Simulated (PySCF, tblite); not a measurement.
# C₆H₁₅P: geometry, infrared bands and NMR shifts

Wanted: the infrared bands and NMR shifts of C₆H₁₅P (`CCP(CC)CC`), by calculation.

Programs: tblite 0.8.0 and PySCF 2.14.0, with density-fitted response routines of our own. Each step states its level of theory. These are calculated values for one molecule in the gas phase, unless marked as measured. Atoms are numbered from 0 throughout.

## 1. Starting geometry

22 atoms, charge 0, multiplicity 1; geometry from: force field or distance geometry start.

Bonds of the start (Å): C0–C1 1.51, C1–P2 1.84, P2–C3 1.84, C3–C4 1.52, P2–C5 1.86, C5–C6 1.52, C0–H7 1.10, C0–H8 1.09, C0–H9 1.10, C1–H10 1.10, C1–H11 1.10, C3–H12 1.08, C3–H13 1.10, C4–H14 1.10, C4–H15 1.09, C4–H16 1.10, C5–H17 1.09, C5–H18 1.11, C6–H19 1.10, C6–H20 1.10, C6–H21 1.09.

## 2. Geometry optimisation with GFN2-xTB

The job: settings as JSON, then the geometry in Å.

```
{"job": {"kind": "relax", "xc": "GFN2-xTB", "basis": "xTB"}, "charge": 0, "multiplicity": 1}
C     -1.593700    -2.267100     0.323400
C     -0.267300    -1.557600     0.463000
P     -0.109500    -0.079000    -0.614800
C      1.561600     0.530900    -0.140100
C      2.674500    -0.320200    -0.726000
C     -1.178500     1.118900     0.317600
C     -1.214900     2.495600    -0.334100
H     -2.428200    -1.619000     0.637700
H     -1.775600    -2.577800    -0.710000
H     -1.629800    -3.163100     0.955400
H     -0.110800    -1.282100     1.518200
H      0.525300    -2.274100     0.209700
H      1.678200     1.555700    -0.470100
H      1.663000     0.536200     0.956700
H      2.614000    -0.330400    -1.825200
H      2.642200    -1.350700    -0.361300
H      3.651300     0.101800    -0.455100
H     -2.196400     0.722400     0.364300
H     -0.817500     1.214100     1.357700
H     -0.223000     2.966300    -0.343400
H     -1.889700     3.158300     0.234800
H     -1.585600     2.440500    -1.359100
```

The run is started by

```console
> OMP_NUM_THREADS=1 python probes_run.py task.json out
```

This one command runs all jobs of the session in turn.

**Question.** This job is followed by: GFN2-xTB harmonic vibrations, gas phase; GIAO PBE0/pcSseg-1 NMR shielding, non-relativistic, gas phase. What will the session give for the following? strongest single infrared mode (GFN2-xTB); zero-point energy (GFN2-xTB); 13C shifts against TMS (PBE0/pcSseg-1, means over atoms taken as alike); 1H shifts against TMS (PBE0/pcSseg-1, means over atoms taken as alike); 31P shifts against H3PO4 (PBE0/pcSseg-1); surface potential, 1st and 99th percentile.

The runs gave:

| quantity | value |
| --- | --- |
| strongest single infrared mode (GFN2-xTB) | 2929 cm⁻¹, 75 km/mol |
| zero-point energy (GFN2-xTB) | 122.7 kcal/mol |
| 13C shifts against TMS (PBE0/pcSseg-1, means over atoms taken as alike) | 27.8, 12.4 ppm |
| 1H shifts against TMS (PBE0/pcSseg-1, means over atoms taken as alike) | 1.31, 1.16 ppm |
| 31P shifts against H3PO4 (PBE0/pcSseg-1) | -38.0 ppm |
| measured, and computed on the same scale | P2 δ -20.0, -38.0 ppm |
| surface potential, 1st and 99th percentile | -1.27 V and 0.62 V |

In words: Over 25 steps the energy fell by 0.079 eV; of the close pairs, C1–P2 changed most, 1.837 to 1.867 Å. No mode is imaginary among the 60: a minimum at this level. The strongest single mode, at 2929 cm⁻¹, has its largest shares on H13, H18 and H10 (the list is cut at 3 atoms). Unscaled tight-binding wavenumbers are off by several per cent, some by more. Its intensities can rank the bands wrongly. At PBE0/pcSseg-1: The largest span, 33 ppm, is at C1, C3, C5, where the paramagnetic term is -97 ppm. The one measured 31P shift is missed by -18.0 ppm (computed less measured, unscaled). Vibration, temperature and solvent are missing from the calculation, and it holds one conformer, so part of the miss against the measured shifts is not the functional's.

**Sources of the measured values.**

From E. Pretsch, P. Bühlmann, M. Badertscher, Structure Determination of Organic Compounds, 4th ed., Springer 2009: 31P shift of P2 against 85 % H3PO4 (phase not stated) -20 ppm.

Time and hardware: one of the runs behind this, the PBE0/pcSseg-1 NMR shielding run (22 atoms in its input), took 54 s (wall time) on one thread (processor not recorded).
